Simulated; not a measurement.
# ScAl4As: a trial structure relaxed, part 4 of 4

The task: take a trial cell of ScAl4As to zero force and stress.

DFT PBE, scalar-relativistic, plane waves, PAW. Earlier steps stand in the parts before.

## Step 7: Relaxing again on a mesh for the new cell

The input, input.yaml:

```yaml
crystal:
  lattice:
    - [4.6754235751, 0.0, 0.0]
    - [-2.3377117876, 4.0490355895, 0.0]
    - [0.0, 0.0, 5.7330588278]
  atoms:
    - { symbol: Sc, position: [0.0, 0.0, 0.0] }
    - { symbol: Al, position: [0.3333333333, 0.6666666667, 0.7379739882] }
    - { symbol: Al, position: [0.3333333333, 0.6666666667, 0.2620260118] }
    - { symbol: Al, position: [0.6666666667, 0.3333333333, 0.7379739882] }
    - { symbol: Al, position: [0.6666666667, 0.3333333333, 0.2620260118] }
    - { symbol: As, position: [0.0, 0.0, 0.5] }
basis:
  ecutwfc: 420
kpoints:
  mp_grid: { grid: [12, 12, 8] }
hamiltonian:
  xc: pbe
scf:
  occupations: { method: gaussian, width: 0.1 }
output:
  forces: true
  stress: true
  eigenvalues: true
  write_density: true
  write_potential: true
  elf: true
  volumetric_format: npy
relax:
  adjacent_minimum: "off"
  f_tol: 0.01
  max_steps: 80
  cell: { stress_tol: 0.05 }
```

Launch:

```
dft run input.yaml --threads 1 --pin off --max-ram 2560MiB --backend cpu --events-out ev --progress --plain --runs-dir out
```

Standard output:

```text
Warning: RAYON_NUM_THREADS=1 ignored (pool sized by the plan → 1); use --threads N
Engine: dft, x86_64-unknown-linux-gnu
Pseudopotentials: kind: paw
Pseudopotential: Sc, paw, valence charge 11, recommended cutoff 420 eV (normal), Sc.paw
Pseudopotential: Al, paw, valence charge 3, recommended cutoff 420 eV (normal), Al.paw
Pseudopotential: As, paw, valence charge 15, recommended cutoff 420 eV (normal), As.paw
Functional definition: PBE
  parameter kappa = 0.804
  parameter beta = 0.06672455060314922
  exchange = pbe_x(kappa = kappa, mu = beta*pi^2/3)
  correlation = pbe_c(beta = beta)
Crystal: 6 atoms, lattice volume = 108.532 Å³
Basis set: ecut = 420 eV, 2149 PW (Γ), exchange–correlation on 64×64×80 points (8 copies of the dense FFT grid, shifted against one another)
Bands: 25, of which v1, the nominal top of the filled ones, is band 19 counted from 1 (18 counted from 0)
Symmetry: 24 space group operations
Space group: P6/mmm (ITA 191), of the structure as read, at distance tolerance 4.8e-5 Å
k-points: 95 of 1152
Non-local potential: Sc, projectors of the file, l = 0: 3, l = 1: 2, l = 2: 3, l = 3: 1
Non-local potential: Al, projectors of the file, l = 0: 2, l = 1: 2, l = 2: 1
Non-local potential: As, projectors of the file, l = 0: 2, l = 1: 2, l = 2: 3, l = 3: 1
PAW form: soft (Blöchl's): semilocal exchange-correlation on the pseudo side does not see the compensation charge
PAW one-centre angular grid: Sc, 590 points (default); XC on 64 Gauss nodes
PAW one-centre angular grid: Al, 110 points (default); XC on 64 Gauss nodes
PAW one-centre angular grid: As, 590 points (default); XC on 64 Gauss nodes
Initial density: superposition of atomic densities (neutral atoms: chi_scale 0, normalization atom), corrected by the library's trained network
Initial wavefunctions: pseudopotential atomic-orbital guess
Functional: x = pbe(κ = 0.804, μ = 0.2195149727645171), c = pbe(β = 0.06672455060314922)
SCF iter   1: F=—  HF=-9142.727471 eV  |F-HF|=—  |Δ(HF+E_count)|=         —  Δρ=3.83e-3  dr2=6.64e-2  ethr=1.77e-3  ⟨swp⟩=6.1  Hψ=11451  notcnv=0
preconditioner: auto → Kerker (q_TF=auto, 2.290 Å⁻¹)  [metal: Δε(μ)=0.009 eV  Ē_g=6.079 eV  σ=0.100 eV  W_gap=0.05  n_scr=22 (ndim 8)  ℏωp=15.9 eV  f_vac=0.000  D(μ)=2.21/eV (n_scr^D=20)]
SCF iter   2: F=—  HF=-9142.718762 eV  |F-HF|=—  |Δ(HF+E_count)|=   8.71e-3  Δρ=2.21e-3  dr2=1.91e-2  ethr=1.75e-4  ⟨swp⟩=1.0  Hψ=3135  notcnv=0
SCF iter   3: F=—  HF=-9142.714948 eV  |F-HF|=—  |Δ(HF+E_count)|=   3.81e-3  Δρ=8.48e-4  dr2=2.58e-3  ethr=5.02e-5  ⟨swp⟩=3.0  Hψ=4079  notcnv=0  defer=1
SCF iter   4: F=—  HF=-9142.714274 eV  |F-HF|=—  |Δ(HF+E_count)|=   6.74e-4  Δρ=2.19e-4  dr2=5.48e-5  ethr=6.78e-6  ⟨swp⟩=2.0  Hψ=4001  notcnv=0  defer=1
SCF iter   5: F=—  HF=-9142.714217 eV  |F-HF|=—  |Δ(HF+E_count)|=   5.66e-5  Δρ=6.24e-5  dr2=5.24e-6  ethr=1.44e-7  ⟨swp⟩=2.1  Hψ=2840  notcnv=0  defer=1
SCF iter   6: F=—  HF=-9142.714217 eV  |F-HF|=—  |Δ(HF+E_count)|=   1.20e-7  Δρ=1.64e-5  dr2=3.20e-7  ethr=1.38e-8  ⟨swp⟩=2.4  Hψ=3424  notcnv=0  defer=1
SCF iter   7: F=—  HF=-9142.714217 eV  |F-HF|=—  |Δ(HF+E_count)|=   2.03e-8  Δρ=8.12e-6  dr2=1.17e-7  ethr=2.63e-10  ⟨swp⟩=11.2  Hψ=16414  notcnv=0
SCF iter   8: F=-9142.714217 eV  HF=-9142.714217 eV  |F-HF|=3.65e-9  |Δ(HF+E_count)|=   6.60e-8  Δρ=1.16e-6  dr2=1.66e-9  ethr=2.63e-10  ⟨swp⟩=7.5  Hψ=13949  notcnv=0
SCF 1 converged in 8 iterations: F = -9142.714217 eV  dr2 = 1.66e-9
relax step   1: F+E_penalty+E_count = -9142.71421725 eV  Δ(F+E_penalty+E_count) = +0.000e0 eV  max|allowed force component| = 1.028e-2 eV/Å  Δτ_max = 0.0000 Å  P = -0.037 GPa  Ω = 108.532 Å³  (8 SCF iters, dr2 threshold 1.00e-7 eV, accepted)
Crystal: 6 atoms, lattice volume = 108.437 Å³
Initial density: handed on by an earlier stage of this run
Initial wavefunctions: those handed on with the density
iter 1 solved again at ethr=4.08e-7 eV; its pass at ethr=3.10e-3 eV (dr2=1.55e-4 eV) is discarded
SCF iter   1: F=—  HF=-9142.714367 eV  |F-HF|=—  |Δ(HF+E_count)|=         —  Δρ=1.81e-4  dr2=1.60e-4  ethr=4.08e-7  ⟨swp⟩=2.1  Hψ=11975  notcnv=0
preconditioner: auto → Kerker (q_TF=auto, 2.291 Å⁻¹)  [metal: Δε(μ)=0.004 eV  Ē_g=6.051 eV  σ=0.100 eV  W_gap=0.02  n_scr=22 (ndim 8)  ℏωp=15.9 eV  f_vac=0.000  D(μ)=2.23/eV (n_scr^D=20)]
SCF iter   2: F=—  HF=-9142.714350 eV  |F-HF|=—  |Δ(HF+E_count)|=   1.70e-5  Δρ=9.46e-5  dr2=3.64e-5  ethr=4.08e-7  ⟨swp⟩=1.7  Hψ=2527  notcnv=0
SCF iter   3: F=—  HF=-9142.714295 eV  |F-HF|=—  |Δ(HF+E_count)|=   5.53e-5  Δρ=4.34e-5  dr2=8.93e-6  ethr=9.57e-8  ⟨swp⟩=2.5  Hψ=3246  notcnv=0
SCF iter   4: F=—  HF=-9142.714290 eV  |F-HF|=—  |Δ(HF+E_count)|=   4.59e-6  Δρ=9.03e-6  dr2=1.18e-7  ethr=2.35e-8  ⟨swp⟩=2.0  Hψ=2981  notcnv=0
SCF iter   5: F=—  HF=-9142.714290 eV  |F-HF|=—  |Δ(HF+E_count)|=   2.92e-8  Δρ=4.07e-6  dr2=2.05e-8  ethr=5.36e-11  ⟨swp⟩=7.4  Hψ=14091  notcnv=0
SCF iter   6: F=-9142.714290 eV  HF=-9142.714290 eV  |F-HF|=1.42e-9  |Δ(HF+E_count)|=   1.23e-8  Δρ=1.51e-6  dr2=2.88e-9  ethr=5.36e-11  ⟨swp⟩=6.5  Hψ=11191  notcnv=0
SCF 2 converged in 6 iterations: F = -9142.714290 eV  dr2 = 2.88e-9
relax step   2: F+E_penalty+E_count = -9142.71429001 eV  Δ(F+E_penalty+E_count) = -7.276e-5 eV  max|allowed force component| = 7.338e-3 eV/Å  Δτ_max = 0.0016 Å  P = +0.022 GPa  Ω = 108.437 Å³  energy of the carried Pulay correction = +2.736e-5 eV  (6 SCF iters, dr2 threshold 2.04e-8 eV, accepted)
Initial wavefunctions: pseudopotential atomic-orbital guess (no wavefunctions were taken with the density)
iter 1 solved again at ethr=1.82e-7 eV; its pass at ethr=3.10e-3 eV (dr2=6.90e-5 eV) is discarded
SCF iter   1: F=—  HF=-9142.714312 eV  |F-HF|=—  |Δ(HF+E_count)|=         —  Δρ=2.96e-6  dr2=6.49e-9  ethr=1.82e-7  ⟨swp⟩=2.8  Hψ=16808  notcnv=0
eigensolver tolerance schedule: the retry pair's looser diagonalisation over-reported the residual by 10632.45 of it (diagonalisation noise at 1.65 of the residual, at the tolerance the schedule requests for it); recorded, not acted on — ethr = c·dr2/N_el stays at c = 1.0e-1
preconditioner: auto → Kerker (q_TF=auto, 2.291 Å⁻¹)  [metal: Δε(μ)=0.005 eV  Ē_g=6.053 eV  σ=0.100 eV  W_gap=0.03  n_scr=22 (ndim 8)  ℏωp=15.9 eV  f_vac=0.000  D(μ)=2.23/eV (n_scr^D=20)]
SCF iter   2: F=—  HF=-9142.714264 eV  |F-HF|=—  |Δ(HF+E_count)|=   4.73e-5  Δρ=1.86e-6  dr2=3.30e-9  ethr=1.71e-11  ⟨swp⟩=3.1  Hψ=4765  notcnv=0
SCF iter   3: F=—  HF=-9142.714264 eV  |F-HF|=—  |Δ(HF+E_count)|=   1.03e-9  Δρ=1.36e-6  dr2=1.76e-9  ethr=8.67e-12  ⟨swp⟩=1.0  Hψ=2375  notcnv=0
SCF iter   4: F=—  HF=-9142.714264 eV  |F-HF|=—  |Δ(HF+E_count)|=  8.89e-10  Δρ=2.55e-7  dr2=5.52e-11  ethr=1.00e-12  ⟨swp⟩=4.4  Hψ=10915  notcnv=0
SCF iter   5: F=-9142.714264 eV  HF=-9142.714264 eV  |F-HF|=3.64e-12  |Δ(HF+E_count)|=  2.18e-11  Δρ=2.04e-7  dr2=4.36e-11  ethr=1.00e-12  ⟨swp⟩=5.0  Hψ=8794  notcnv=0
SCF 3 converged in 5 iterations: F = -9142.714264 eV  dr2 = 4.36e-11
relax step   3: F+E_penalty+E_count = -9142.71426432 eV  Δ(F+E_penalty+E_count) = +2.569e-5 eV  max|allowed force component| = 7.333e-3 eV/Å  Δτ_max = 0.0000 Å  P = +0.022 GPa  Ω = 108.437 Å³  stress off target by 2.90e-2 GPa  SCF on the basis re-selected at this cell (its energy is not comparable with the rows above)  (5 SCF iters)
basis re-selected at this cell: Δ(F+E_penalty+E_count) = +2.569e-5 eV, ΔP = -0.000 GPa vs the last step (what re-selecting the basis moved, of the pressure what is left beyond the Pulay correction that the steps carried, after the strain that the cell walked since its last selection, with what the two solves' SCF thresholds leave and, on support functions, any second-order correction that the steps lacked; it is no measure of the basis error at this ecutwfc). This SCF's stress stands 2.90e-2 GPa from its target on what of the cell is left free (relax.cell.stress_tol is 5.00e-2 GPa) and its largest allowed force component is 7.33e-3 eV/Å (relax.f_tol is 1.00e-2 eV/Å): within both
SCF converged after 5 iterations
Free energy (F): -9142.714264 eV
Harris-Foulkes:  -9142.714264 eV  (|F-HF|=3.64e-12)
Internal energy: -9142.703132 eV  (E = F + TS)
E sigma→0 (E₀):  -9142.708698 eV
Entropy (-TS):   -0.011132 eV (-1.855 meV/atom)
Fermi energy:    9.269186 eV
--- Per-component energies (eV) ---
  E_band       = -370.587230
  E_kinetic    = 453.755976
  E_local      = -3182.414932  (includes V_loc(G=0)·N_el)
  E_nonlocal   = -545.055703
  E_hartree    = 1563.031678
  E_xc         = -342.579045
  E_vxc        = -324.336816  (∫ρ·V_xc dr)
  E_paw        = -4660.013543  (= ΣΔE_a)
  E_vpaw       = 101.401017  (= ΣTr[D̂ρ^β])
  E_aug_tail   = 0.000010  (compensation charges beyond the density's cutoff)
  E_ewald      = -2429.427574
  E_smearing   = -0.011132  (= −TS)
  E_closure    = 0.000000  (closes the sum)
  Σ components = -9142.714264   (vs F -9142.714264, Δ=0.00e0)
--- Forces (eV/Å), atoms counted from 1 ---
  atom   1  Sc    -0.00000000     0.00000000     0.00000000
  atom   2  Al    -0.00000000     0.00000000    -0.00733317
  atom   3  Al    -0.00000000     0.00000000     0.00733317
  atom   4  Al     0.00000000    -0.00000000    -0.00733317
  atom   5  Al     0.00000000     0.00000000     0.00733317
  atom   6  As    -0.00000000     0.00000000     0.00000000
  max |Σ_I F_I| component: 4.63e-18 eV/Å
--- Stress (GPa, compression-positive) ---
        0.028960       0.000000      -0.000000
        0.000000       0.028960       0.000000
       -0.000000       0.000000       0.007825
  P = ⅓ Tr σ = 0.0219 GPa (0.219 kbar)
--- Band table (eV; the first three rows and the last of 95) ---
  k-point 0: bands = ["-40.4969", "-26.9443", "-26.9443", "-26.8991", "-26.8991", "-26.8911", "-19.1661", "-19.1661", "-19.1325", "-3.2629", "2.0470", "2.7827", "6.1390", "6.1390", "6.1397", "6.7907", "6.7907", "7.8563", "9.1697", "9.1697", "9.8385", "10.4508", "10.4508", "10.7612", "10.7612"]
  k-point 1: bands = ["-40.4969", "-26.9443", "-26.9443", "-26.8991", "-26.8991", "-26.8912", "-19.1661", "-19.1661", "-19.1325", "-3.2317", "1.6887", "3.1258", "6.1095", "6.1095", "6.2503", "6.8501", "6.8501", "7.9221", "9.2879", "9.2879", "9.3095", "9.7806", "9.7806", "10.7943", "11.4454"]
  k-point 2: bands = ["-40.4969", "-26.9443", "-26.9443", "-26.8991", "-26.8991", "-26.8915", "-19.1661", "-19.1661", "-19.1325", "-3.1523", "1.1776", "3.6235", "6.0428", "6.0428", "6.4126", "7.0255", "7.0255", "8.1169", "8.8298", "9.0505", "9.0505", "9.6158", "9.6158", "10.1703", "12.1577"]
  k-point 94: bands = ["-40.4966", "-26.9442", "-26.9442", "-26.8991", "-26.8991", "-26.8918", "-19.1720", "-19.1720", "-19.1310", "-2.1098", "2.0235", "2.0235", "3.3871", "3.3871", "4.0109", "8.4837", "8.8948", "9.4285", "9.4285", "9.7461", "9.7461", "9.9439", "9.9439", "12.1399", "12.1399"]
--- Relaxed structure (2 steps of the walk, 2 accepted, 1 SCFs on fresh bases) ---
  F+E_penalty+E_count = -9142.71426432 eV   max|allowed force component| = 7.333e-3 eV/Å   (the final SCF, on the basis selected at the relaxed cell)
  cell:  # Å, volume = 108.4368 Å³
    - [4.67247565502624, 2.884920808790751e-11, -6.29246113377718e-35]
    - [-2.3362378275381044, 4.046482615802635, 8.595661761133153e-35]
    - [-7.715889110858361e-35, 7.715889110858361e-35, 5.735246156368288]
  atoms:
    - { symbol: Sc, position: [2.2190380468822655e-35, -1.0751706298759895e-34, -2.5737787947340145e-85] }
    - { symbol: Al, position: [0.3333333333333333, 0.6666666666666666, 0.738258224472547] }
    - { symbol: Al, position: [0.3333333333333333, 0.6666666666666666, 0.2617417755274533] }
    - { symbol: Al, position: [0.6666666666666665, 0.33333333333333337, 0.738258224472547] }
    - { symbol: Al, position: [0.6666666666666665, 0.33333333333333337, 0.2617417755274533] }
    - { symbol: As, position: [1.9651414249942155e-35, -1.0058047827871367e-34, 0.5000000000000001] }
```

It took 97 s on 1 thread of Intel Xeon at 2.50GHz (Skylake/Cascade Lake), shared host; peak memory 0.56 GiB.

Step by step:

```
step  energy from step 1 (eV/cell)  largest force component (eV/Å)  pressure (GPa)  volume (Å³)
   1                        0.0000                          0.0103           -0.04       108.53
   2                       -0.0001                          0.0073            0.02       108.44
   3                        0.0000                          0.0073            0.02       108.44
```

Step 1 is the start. Step 3 repeats the geometry before it on a plane-wave basis chosen anew for that cell, so its energy need not be comparable with the rows above.

|  | before | after | change |
| --- | --- | --- | --- |
| a (Å) | 4.675 | 4.672 | -0.1 % |
| b (Å) | 4.675 | 4.672 | -0.1 % |
| c (Å) | 5.733 | 5.735 | 0.0 % |
| volume (Å³/atom) | 18.09 | 18.07 | -0.1 % |
| shortest distance (Å) | 2.699 | 2.698 | -0.1 % |
| space group (0.01 Å) | P6/mmm | P6/mmm | same |

The run keeps the 24 symmetry operations of the start, so it could not have lowered the symmetry.

Density in a lattice plane of the grid's cell (edges 4.67 and 5.74 Å, at 1.000 of the third edge), which holds Sc and As.

Ten even steps from '0' (0.11 e/Å³) to '9' (31.53 e/Å³):
```
21100000000000000011
10000000000000000000
00000000000000000000
00000000000000000000
00000000000000000000
00000000000000000000
00000000000000000000
11000000000000000001
54100000000000000014
96200000000000000026
54100000000000000014
11000000000000000001
00000000000000000000
00000000000000000000
00000000000000000000
00000000000000000000
00000000000000000000
10000000000000000000
21100000000000000011
22100000000000000012
```
Columns run along the first of these edges and rows up along the second, over one cell in 20 and 20 even steps from the bottom left corner. Atoms in the plane (fractional): Sc at (0.00, 1.00), As at (0.00, 0.50).

ELF in the same plane.

Ten even steps from ' ' (0.00) to '@' (0.80):
```
==**%%##::  ::--++++++++++--::  ::##%%**
@@@@%%==....--++##########++--....==%%@@
++==--....::++##%%@@@@@@%%##++::....--==
........::==**%%@@@@@@@@@@%%**==::......
--------====**##%%@@@@@@%%##**====------
%%####**++==++**##%%%%%%##**++==++**####
%%%%%%##**++====++******++====++**##%%%%
****######++==--==========--==++######**
::--++####**==--------------==**####++--
==--==####**==--::::::::::--==**####==--
::--++####**==--------------==**####++--
****######++==--==========--==++######**
%%%%%%##**++====++******++====++**##%%%%
%%####**++==++**##%%%%%%##**++==++**####
--------====**##%%@@@@@@%%##**====------
........::==**%%@@@@@@@@@@%%**==::......
++==--....::++##%%@@@@@@%%##++::....--==
@@@@%%==....--++##########++--....==%%@@
==**%%##::  ::--++++++++++--::  ::##%%**
  ::%%%%--  ..--==========--..  --%%%%::
```
Columns run along the first of these edges and rows up along the second, over one cell in 20 and 20 even steps from the bottom left corner. Atoms in the plane (fractional): Sc at (0.00, 1.00), As at (0.00, 0.50).

Both are smooth fields of the valence electrons: close to the nuclei they are not physical.

Maxima of ELF outside the ion cores: 0.84 on the Al–Al line, 1.3 Å from Al; 0.71 in the shell around As, 0.9 Å from As.

## Step 8: What came out

What follows sums up all 4 parts. Changes of volume or cell count from the first structure of part 1.

| quantity | value |
| --- | --- |
| symmetry at the end (tolerance 0.05 Å) | space group P6/mmm (No. 191) |
| conventional cell | a = 4.672 Å, b = 4.672 Å, c = 5.735 Å, α = 90.00°, β = 90.00°, γ = 120.00° |
| volume | 18.07 Å³/atom |
| energy over the elements | -0.12 eV/atom |
| gap on the mesh | none (metal) |

In words: The space group P6/mmm (No. 191) is kept, and the volume per atom grows by 22.5 % from the first guess. A negative formation energy is needed for stability but isn't enough; other structures and compounds were not set against it here. No finished test with a distortion of lower symmetry is shown, so the end may be a saddle point. Other magnetic orders were not searched.
